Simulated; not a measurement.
# The series with 20 electrons, Ca to Am⁷⁵⁺

What does a rising nuclear charge do to the levels of a fixed set of electrons? The series is run ion by ion, each ion in its NIST ground configuration.

Program: a radial shooting solver on a logarithmic mesh, Libxc functionals. Level of theory: scalar-relativistic Kohn-Sham, PBE, spin-polarised, spherical densities, finite nucleus; open shells are filled with parallel spins first. These are calculated values, not measurements, unless marked.

## (1) What is computed

```
electrons     : 20
ions          : Ca, Mn⁵⁺, Zn¹⁰⁺, Br¹⁵⁺, Zr²⁰⁺, Rh²⁵⁺, Sn³⁰⁺, Cs³⁵⁺, Nd⁴⁰⁺, Tb⁴⁵⁺, Yb⁵⁰⁺, Re⁵⁵⁺, Hg⁶⁰⁺, At⁶⁵⁺, Th⁷⁰⁺, Am⁷⁵⁺
configuration : NIST ground configuration of each
```

In the logs a row gives level, spin channel, occupation and eigenvalue; Etot, Ekin, Encl (electron-nucleus), Eh (Hartree) and Exc are energies, all in hartree; err is the last residual, it the number of iterations.

## (2) Ca, [Ar] 4s2

Input:

```text
Z 20
configuration [Ar] 4s2
relativity scalar-relativistic
functional pbe,pbe
spin polarised
nucleus finite rms 3.4776 fm
c 137.035999084
```

Output:

```text
1s      1   1.0000        -145.13765579
2s      1   1.0000         -15.22780788
2p      1   3.0000         -12.30141789
3s      1   1.0000          -1.73058648
3p      1   3.0000          -1.02927933
4s      1   1.0000          -0.13841220
1s      2   1.0000        -145.13765579
2s      2   1.0000         -15.22780788
2p      2   3.0000         -12.30141789
3s      2   1.0000          -1.73058648
3p      2   3.0000          -1.02927933
4s      2   1.0000          -0.13841220
Etot -680.3240479024471
Ekin 684.9453892939404
Encl -1615.74293843089
Eh 286.4535412866811
Exc -35.98004005217852
err 1.5434985007680368e-09
it 15
```

The top filled level is 4s, -3.766 eV.

From the orbitals of this run (lengths in bohr):

```
level  occupation  energy (eV)      <r>  outermost maximum (interpolated)  90 % within  nodes
   1s           2      -3949.4  0.07685                            0.0503        0.137      0
   2s           2      -414.37   0.3643                             0.300        0.567      1
   2p           6      -334.74   0.3278                             0.247        0.541      0
   3s           2      -47.092    1.156                             0.994         1.73      2
   3p           6      -28.008    1.271                              1.05         1.96      1
   4s           2       -3.766    4.020                              3.40         6.02      3
```

Radial density 4πr²ρ:

```
r (bohr)  4πr²ρ (e/bohr)
 0.00330          0.6796
 0.00496           1.425
 0.00746           2.891
  0.0112           5.578
  0.0169           9.981
  0.0254           15.97
  0.0381           21.68
  0.0573           23.42
  0.0862           19.72
   0.130           17.16
   0.197           22.25
   0.296           23.53
   0.445           12.33
   0.669           6.026
    1.01           7.788
    1.51           4.486
    2.27           1.142
    3.42          0.6486
    5.14          0.3124
    7.73         0.04082
```

## (3) Mn⁵⁺, [Ar] 3d2

Input:

```text
Z 25
configuration [Ar] 3d2 4s0 4p0 4d0
relativity scalar-relativistic
functional pbe,pbe
spin polarised
nucleus finite rms 3.7057 fm
c 137.035999084
```

Output:

```text
1s      1   1.0000        -239.37213423
2s      1   1.0000         -30.53064027
2p      1   3.0000         -26.33951601
3s      1   1.0000          -6.11909378
3p      1   3.0000          -4.93474637
3d      1   2.0000          -3.07768026
4s      1   0.0000          -2.05958372
4p      1   0.0000          -1.73478972
4d      1   0.0000          -1.25436444
1s      2   1.0000        -239.37244450
2s      2   1.0000         -30.48361886
2p      2   3.0000         -26.30372842
3s      2   1.0000          -6.01344559
3p      2   3.0000          -4.83116442
3d      2   0.0000          -2.97522756
4s      2   0.0000          -2.01326461
4p      2   0.0000          -1.69030607
4d      2   0.0000          -1.21312106
Etot -1151.7750595383059
Ekin 1164.7176906743766
Encl -2688.125066941536
Eh 421.18408952326126
Exc -49.551772794408016
err 2.709603418152291e-09
it 17
```

3d up is the highest filled level (-83.748 eV).

## (4) Zn¹⁰⁺, [Ar] 3d2

Input:

```text
Z 30
configuration [Ar] 3d2 4s0 4p0 4d0
relativity scalar-relativistic
functional pbe,pbe
spin polarised
nucleus finite rms 3.9283 fm
c 137.035999084
```

Output:

```text
1s      1   1.0000        -360.25038638
2s      1   1.0000         -53.02301010
2p      1   3.0000         -47.34042745
3s      1   1.0000         -13.91775832
3p      1   3.0000         -12.16342663
3d      1   2.0000          -9.39915599
4s      1   0.0000          -5.81601557
4p      1   0.0000          -5.22371076
4d      1   0.0000          -4.32439115
1s      2   1.0000        -360.25033942
2s      2   1.0000         -52.93329946
2p      2   3.0000         -47.27319830
3s      2   1.0000         -13.77231853
3p      2   3.0000         -12.01789353
3d      2   0.0000          -9.24066590
4s      2   0.0000          -5.76354463
4p      2   0.0000          -5.17285820
4d      2   0.0000          -4.27440413
Etot -1756.5004753541516
Ekin 1785.6332893069816
Encl -4025.2763980229975
Eh 545.804749888084
Exc -62.662116526219826
err 2.025076342414757e-09
it 16
```

3d up is the highest filled level (-255.76 eV).

## (5) Br¹⁵⁺, [Ar] 3d2

Input:

```text
Z 35
configuration [Ar] 3d2 4s0 4p0 4d0
relativity scalar-relativistic
functional pbe,pbe
spin polarised
nucleus finite rms 4.1629 fm
c 137.035999084
```

Output:

```text
1s      1   1.0000        -507.88745835
2s      1   1.0000         -82.30998950
2p      1   3.0000         -74.82672777
3s      1   1.0000         -24.68269171
3p      1   3.0000         -22.28069455
3d      1   2.0000         -18.59307330
4s      1   0.0000         -11.23176855
4p      1   0.0000         -10.34855726
4d      1   0.0000          -9.03240187
1s      2   1.0000        -507.88701673
2s      2   1.0000         -82.17784439
2p      2   3.0000         -74.72833402
3s      2   1.0000         -24.50269848
3p      2   3.0000         -22.09705280
3d      2   0.0000         -18.38063921
4s      2   0.0000         -11.16936038
4p      2   0.0000         -10.28683135
4d      2   0.0000          -8.96892859
Etot -2495.941014304592
Ekin 2553.126320436905
Encl -5643.326410850059
Eh 670.1148264214133
Exc -75.8557503128518
err 3.392602857815635e-09
it 15
```

The top filled level is 3d up, -505.94 eV.

## (6) Zr²⁰⁺, [Ar] 3d2

Input:

```text
Z 40
configuration [Ar] 3d2 4s0 4p0 4d0
relativity scalar-relativistic
functional pbe,pbe
spin polarised
nucleus finite rms 4.2694 fm
c 137.035999084
```

Output:

```text
1s      1   1.0000        -682.94479411
2s      1   1.0000        -118.53304653
2p      1   3.0000        -108.81637622
3s      1   1.0000         -38.43678287
3p      1   3.0000         -35.27741980
3d      1   2.0000         -30.61211719
4s      1   0.0000         -18.30491291
4p      1   0.0000         -17.09141635
4d      1   0.0000         -15.34171205
1s      2   1.0000        -682.94389856
2s      2   1.0000        -118.35919971
2p      2   3.0000        -108.68707702
3s      2   1.0000         -38.22330871
3p      2   3.0000         -35.05671424
3d      2   0.0000         -30.34673342
4s      2   0.0000         -18.23125119
4p      2   0.0000         -17.01742717
4d      2   0.0000         -15.26332898
Etot -3372.7175274819733
Ekin 3474.9871184475796
Encl -7553.6551581766935
Eh 795.1596362606882
Exc -89.2091240135476
err 2.4541051912238975e-09
it 15
```

Highest occupied level: 3d up at -833.00 eV.

## (7) Rh²⁵⁺, [Ar] 3d2

Input:

```text
Z 45
configuration [Ar] 3d2 4s0 4p0 4d0
relativity scalar-relativistic
functional pbe,pbe
spin polarised
nucleus finite rms 4.4945 fm
c 137.035999084
```

Output:

```text
1s      1   1.0000        -886.26153969
2s      1   1.0000        -161.91773938
2p      1   3.0000        -149.37530113
3s      1   1.0000         -55.24456067
3p      1   3.0000         -51.17473168
3d      1   2.0000         -45.44505638
4s      1   0.0000         -27.05808155
4p      1   0.0000         -25.45705511
4d      1   0.0000         -23.24270435
1s      2   1.0000        -886.26014549
2s      2   1.0000        -161.70318381
2p      2   3.0000        -149.21536271
3s      2   1.0000         -54.99743627
3p      2   3.0000         -50.91719877
3d      2   0.0000         -45.12727583
4s      2   0.0000         -26.97240247
4p      2   0.0000         -25.37013442
4d      2   0.0000         -23.14883640
Etot -4390.108922221036
Ekin 4560.9936355873
Encl -9769.806669427782
Eh 921.477569370878
Exc -102.77345775143158
err 1.0025433193794706e-09
it 15
```

The top filled level is 3d up, -1236.6 eV.

## (8) Sn³⁰⁺, [Ar] 3d2

Input:

```text
Z 50
configuration [Ar] 3d2 4s0 4p0 4d0
relativity scalar-relativistic
functional pbe,pbe
spin polarised
nucleus finite rms 4.6519 fm
c 137.035999084
```

Output:

```text
1s      1   1.0000       -1118.86420141
2s      1   1.0000        -212.75649103
2p      1   3.0000        -196.59469225
3s      1   1.0000         -75.19584262
3p      1   3.0000         -70.00725514
3d      1   2.0000         -63.09301306
4s      1   0.0000         -37.52706725
4p      1   0.0000         -35.45931093
4d      1   0.0000         -32.73503657
1s      2   1.0000       -1118.86228009
2s      2   1.0000        -212.50241163
2p      2   3.0000        -196.40438461
3s      2   1.0000         -74.91431851
3p      2   3.0000         -69.71277938
3d      2   0.0000         -62.72316880
4s      2   0.0000         -37.42874004
4p      2   0.0000         -35.35900493
4d      2   0.0000         -32.62533568
Etot -5552.07892384167
Ekin 5823.256669658699
Encl -12308.211760442238
Eh 1049.4721568305317
Exc -116.59598988866202
err 7.680236141839519e-09
it 13
```

3d up is the highest filled level (-1716.8 eV).

## (9) Cs³⁵⁺, [Ar] 3d2

Input:

```text
Z 55
configuration [Ar] 3d2 4s0 4p0 4d0
relativity scalar-relativistic
functional pbe,pbe
spin polarised
nucleus finite rms 4.8041 fm
c 137.035999084
```

Output:

```text
1s      1   1.0000       -1381.98485125
2s      1   1.0000        -271.41027177
2p      1   3.0000        -250.58533836
3s      1   1.0000         -98.40371332
3p      1   3.0000         -91.81916611
3d      1   2.0000         -83.56341567
4s      1   0.0000         -49.75852263
4p      1   0.0000         -47.11765636
4d      1   0.0000         -43.82292437
1s      2   1.0000       -1381.98238819
2s      2   1.0000        -271.11803682
2p      2   3.0000        -250.36493687
3s      2   1.0000         -98.08666856
3p      2   3.0000         -91.48743438
3d      2   0.0000         -83.14171641
4s      2   0.0000         -49.64692092
4p      2   0.0000         -47.00357597
4d      2   0.0000         -43.69709730
Etot -6863.333746865375
Ekin 7276.6343326352335
Encl -15188.749277203566
Eh 1179.5066462617438
Exc -130.72544855878698
err 6.615657667035646e-09
it 14
```

Highest occupied level: 3d up at -2273.9 eV.

## (10) Nd⁴⁰⁺, [Ar] 3d2

Input:

```text
Z 60
configuration [Ar] 3d2 4s0 4p0 4d0
relativity scalar-relativistic
functional pbe,pbe
spin polarised
nucleus finite rms 4.9123 fm
c 137.035999084
```

Output:

```text
1s      1   1.0000       -1677.10061161
2s      1   1.0000        -338.31834033
2p      1   3.0000        -311.47582034
3s      1   1.0000        -125.00645295
3p      1   3.0000        -116.66298212
3d      1   2.0000        -106.86781967
4s      1   0.0000         -63.81012584
4p      1   0.0000         -60.45607371
4d      1   0.0000         -56.51346083
1s      2   1.0000       -1677.09760401
2s      2   1.0000        -337.98951725
2p      2   3.0000        -311.22560896
3s      2   1.0000        -124.65246688
3p      2   3.0000        -116.29354724
3d      2   0.0000        -106.39439704
4s      2   0.0000         -63.68457450
4p      2   0.0000         -60.32783827
4d      2   0.0000         -56.37121198
Etot -8329.43897409613
Ekin 8939.411512046616
Encl -18435.577597116153
Eh 1311.9422607712117
Exc -145.21514979780517
err 3.5170268648164856e-09
it 14
```

Highest occupied level: 3d up at -2908.0 eV.

## (11) Tb⁴⁵⁺, [Ar] 3d2

Input:

```text
Z 65
configuration [Ar] 3d2 4s0 4p0 4d0
relativity scalar-relativistic
functional pbe,pbe
spin polarised
nucleus finite rms 5.06 fm
c 137.035999084
```

Output:

```text
1s      1   1.0000       -2005.96692905
2s      1   1.0000        -414.01077400
2p      1   3.0000        -379.41216444
3s      1   1.0000        -155.17085946
3p      1   3.0000        -144.59928111
3d      1   2.0000        -133.02099096
4s      1   0.0000         -79.75161372
4p      1   0.0000         -75.50268509
4d      1   0.0000         -70.81591419
1s      2   1.0000       -2005.96338454
2s      2   1.0000        -413.64715351
2p      2   3.0000        -379.13243916
3s      2   1.0000        -154.77823343
3p      2   3.0000        -144.19159073
3d      2   0.0000        -132.49592520
4s      2   0.0000         -79.61135987
4p      2   0.0000         -75.35989653
4d      2   0.0000         -70.65692338
Etot -9956.930047173835
Ekin 10834.038213659283
Encl -22078.000077265784
Eh 1447.1566896305717
Exc -160.12487319790628
err 1.0074501515281478e-08
it 13
```

Highest occupied level: 3d up at -3619.7 eV.

## (12) Yb⁵⁰⁺, [Ar] 3d2

Input:

```text
Z 70
configuration [Ar] 3d2 4s0 4p0 4d0
relativity scalar-relativistic
functional pbe,pbe
spin polarised
nucleus finite rms 5.3108 fm
c 137.035999084
```

Output:

```text
1s      1   1.0000       -2370.66736768
2s      1   1.0000        -499.12621112
2p      1   3.0000        -454.55805243
3s      1   1.0000        -189.09717548
3p      1   3.0000        -175.69679591
3d      1   2.0000        -162.04046236
4s      1   0.0000         -97.66653924
4p      1   0.0000         -92.28968428
4d      1   0.0000         -86.74140005
1s      2   1.0000       -2370.66330343
2s      2   1.0000        -498.72983765
2p      2   3.0000        -454.24912484
3s      2   1.0000        -188.66393161
3p      2   3.0000        -175.25020591
3d      2   0.0000        -161.46379709
4s      2   0.0000         -97.51073110
4p      2   0.0000         -92.13191284
4d      2   0.0000         -86.56531227
Etot -11753.471291164771
Ekin 12988.170882723058
Encl -26151.67696420899
Eh 1585.5578730616462
Exc -175.52308274048698
err 6.442597411341479e-09
it 13
```

The top filled level is 3d up, -4409.3 eV.

## (13) Re⁵⁵⁺, [Ar] 3d2

Input:

```text
Z 75
configuration [Ar] 3d2 4s0 4p0 4d0
relativity scalar-relativistic
functional pbe,pbe
spin polarised
nucleus finite rms 5.3698 fm
c 137.035999084
```

Output:

```text
1s      1   1.0000       -2773.78914817
2s      1   1.0000        -594.45135728
2p      1   3.0000        -537.09475630
3s      1   1.0000        -227.02977207
3p      1   3.0000        -210.03255516
3d      1   2.0000        -193.94616281
4s      1   0.0000        -117.65623449
4p      1   0.0000        -110.85336572
4d      1   0.0000        -104.30267510
1s      2   1.0000       -2773.78459150
2s      2   1.0000        -594.02458508
2p      2   3.0000        -536.75695685
3s      2   1.0000        -226.55362431
3p      2   3.0000        -209.54633543
3d      2   0.0000        -193.31791451
4s      2   0.0000        -117.48389643
4p      2   0.0000        -110.68013950
4d      2   0.0000        -104.10909352
Etot -13728.331368783709
Ekin 15437.39171890515
Encl -30701.83970632251
Eh 1727.6098004819332
Exc -191.49318184828232
err 6.409533337990894e-09
it 13
```

Highest occupied level: 3d up at -5277.5 eV.

## (14) Hg⁶⁰⁺, [Ar] 3d2

Input:

```text
Z 80
configuration [Ar] 3d2 4s0 4p0 4d0
relativity scalar-relativistic
functional pbe,pbe
spin polarised
nucleus finite rms 5.4648 fm
c 137.035999084
```

Output:

```text
1s      1   1.0000       -3218.34494987
2s      1   1.0000        -700.93119736
2p      1   3.0000        -627.22286697
3s      1   1.0000        -269.26069140
3p      1   3.0000        -247.69258288
3d      1   2.0000        -228.76050540
4s      1   0.0000        -139.84113955
4p      1   0.0000        -131.23438802
4d      1   0.0000        -123.51412747
1s      2   1.0000       -3218.33993756
2s      2   1.0000        -700.47671948
2p      2   3.0000        -626.85655000
3s      2   1.0000        -268.73903454
3p      2   3.0000        -247.16591684
3d      2   0.0000        -228.08066788
4s      2   0.0000        -139.65115485
4p      2   0.0000        -131.04518556
4d      2   0.0000        -123.30261023
Etot -15892.262624135908
Ekin 18225.481175498095
Encl -35783.43783052418
Eh 1873.8256276715606
Exc -208.1315967813856
err 5.490638422068238e-09
it 13
```

The top filled level is 3d up, -6224.9 eV.

## (15) At⁶⁵⁺, [Ar] 3d2

Input:

```text
Z 85
configuration [Ar] 3d2 4s0 4p0 4d0
relativity scalar-relativistic
functional pbe,pbe
spin polarised
nucleus finite rms 5.5391 fm
c 137.035999084
```

Output:

```text
1s      1   1.0000       -3708.07132076
2s      1   1.0000        -819.73864191
2p      1   3.0000        -725.16221457
3s      1   1.0000        -316.14837952
3p      1   3.0000        -288.77218877
3d      1   2.0000        -266.50807583
4s      1   0.0000        -164.36775687
4p      1   0.0000        -153.47792896
4d      1   0.0000        -144.39166540
1s      2   1.0000       -3708.06590014
2s      2   1.0000        -819.25955914
2p      2   3.0000        -724.76776350
3s      2   1.0000        -315.57824832
3p      2   3.0000        -288.20416956
3d      2   0.0000        -265.77662295
4s      2   0.0000        -164.15883812
4p      2   0.0000        -153.27217130
4d      2   0.0000        -144.16172116
Etot -18258.31184998357
Ekin 21409.453895350547
Encl -41467.01385231782
Eh 2024.8068013692036
Exc -225.55869438550246
err 4.232703570786164e-09
it 13
```

3d up is the highest filled level (-7252.1 eV).

## (16) Th⁷⁰⁺, [Ar] 3d2

Input:

```text
Z 90
configuration [Ar] 3d2 4s0 4p0 4d0
relativity scalar-relativistic
functional pbe,pbe
spin polarised
nucleus finite rms 5.7848 fm
c 137.035999084
```

Output:

```text
1s      1   1.0000       -4247.27002530
2s      1   1.0000        -952.28432071
2p      1   3.0000        -831.15462066
3s      1   1.0000        -368.12110331
3p      1   3.0000        -333.37709060
3d      1   2.0000        -307.21595502
4s      1   0.0000        -191.40977081
4p      1   0.0000        -177.63414833
4d      1   0.0000        -166.95282816
1s      2   1.0000       -4247.26425304
2s      2   1.0000        -951.78416176
2p      2   3.0000        -830.73245668
3s      2   1.0000        -367.49917296
3p      2   3.0000        -332.76671178
3d      2   0.0000        -306.43283873
4s      2   0.0000        -191.18044084
4p      2   0.0000        -177.41119263
4d      2   0.0000        -166.70391517
Etot -20841.539721719237
Ekin 25059.495322620256
Encl -47838.348244233195
Eh 2181.228838551094
Exc -243.9156386573937
err 3.0765454537895446e-09
it 13
```

3d up is the highest filled level (-8359.8 eV).

## (17) Am⁷⁵⁺, [Ar] 3d2

Input:

```text
Z 95
configuration [Ar] 3d2 4s0 4p0 4d0
relativity scalar-relativistic
functional pbe,pbe
spin polarised
nucleus finite rms 5.9048 fm
c 137.035999084
```

Output:

```text
1s      1   1.0000       -4841.82981327
2s      1   1.0000       -1100.43017884
2p      1   3.0000        -945.46096251
3s      1   1.0000        -425.73366107
3p      1   3.0000        -381.62305491
3d      1   2.0000        -350.91273211
4s      1   0.0000        -221.18917036
4p      1   0.0000        -203.75815875
4d      1   0.0000        -191.21647663
1s      2   1.0000       -4841.82375986
2s      2   1.0000       -1099.91306168
2p      2   3.0000        -945.01155213
3s      2   1.0000        -425.05614772
3p      2   3.0000        -380.96919818
3d      2   0.0000        -350.07788126
4s      2   0.0000        -220.93769854
4p      2   0.0000        -203.51728767
4d      2   0.0000        -190.94799529
Etot -23661.695360353908
Ekin 29276.34550410283
Encl -55018.602610448754
Eh 2343.961818223773
Exc -263.40007223175587
err 1.0478796093623199e-08
it 13
```

The top filled level is 3d up, -9548.8 eV.

## (18) What came out

```
  ion  E (hartree)  ε(2s) (eV)  ε(2p) (eV)  ε(3s) (eV)  ε(3p) (eV)  ε(4s, empty in some) (eV)  <r>(3p) (bohr)
   Ca   -680.32405     -414.37     -334.74     -47.092     -28.008                     -3.766           1.271
 Mn⁵⁺  -1151.77506     -830.78     -716.73     -166.51     -134.28                    -56.044          0.8499
Zn¹⁰⁺  -1756.50048     -1442.8     -1288.2     -378.72     -330.98                    -158.26          0.6268
Br¹⁵⁺  -2495.94101     -2239.8     -2036.1     -671.65     -606.29                    -305.63          0.4973
Zr²⁰⁺  -3372.71753     -3225.4     -2961.0     -1045.9     -959.95                    -498.10          0.4121
Rh²⁵⁺  -4390.10892     -4406.0     -4064.7     -1503.3     -1392.5                    -736.29          0.3517
Sn³⁰⁺  -5552.07892     -5789.4     -5349.6     -2046.2     -1905.0                    -1021.2          0.3064
Cs³⁵⁺   -6863.3337     -7385.4     -6818.8     -2677.7     -2498.5                    -1354.0          0.2712
Nd⁴⁰⁺   -8329.4390     -9206.1     -8475.7     -3401.6     -3174.6                    -1736.4          0.2430
Tb⁴⁵⁺   -9956.9300    -11265.8    -10324.3     -4222.4     -3934.7                    -2170.2          0.2198
Yb⁵⁰⁺  -11753.4713    -13581.9    -12369.2     -5145.6     -4781.0                    -2657.6          0.2004
Re⁵⁵⁺  -13728.3314    -16175.8    -14615.1     -6177.8     -5715.3                    -3201.6          0.1840
Hg⁶⁰⁺  -15892.2626    -19073.3    -17067.6     -7327.0     -6740.1                    -3805.3          0.1698
At⁶⁵⁺  -18258.3118      -22306    -19732.7     -8602.8     -7857.9                    -4472.7          0.1574
Th⁷⁰⁺  -20841.5397      -25913      -22617    -10017.1     -9071.7                    -5208.5          0.1465
Am⁷⁵⁺  -23661.6954      -29944      -25727    -11584.8    -10384.5                    -6018.9          0.1369
```

In words: Between Ca and Am⁷⁵⁺, 3p binds 371 times more strongly and its mean radius falls by a factor 9.29. The order of these tabulated levels, which need not hold every outer shell, does not change along the series.

Time and hardware: 16 timed runs behind this needed 0.11 to 0.15 s of wall time each (median 0.11 s), on one thread (processor not recorded).
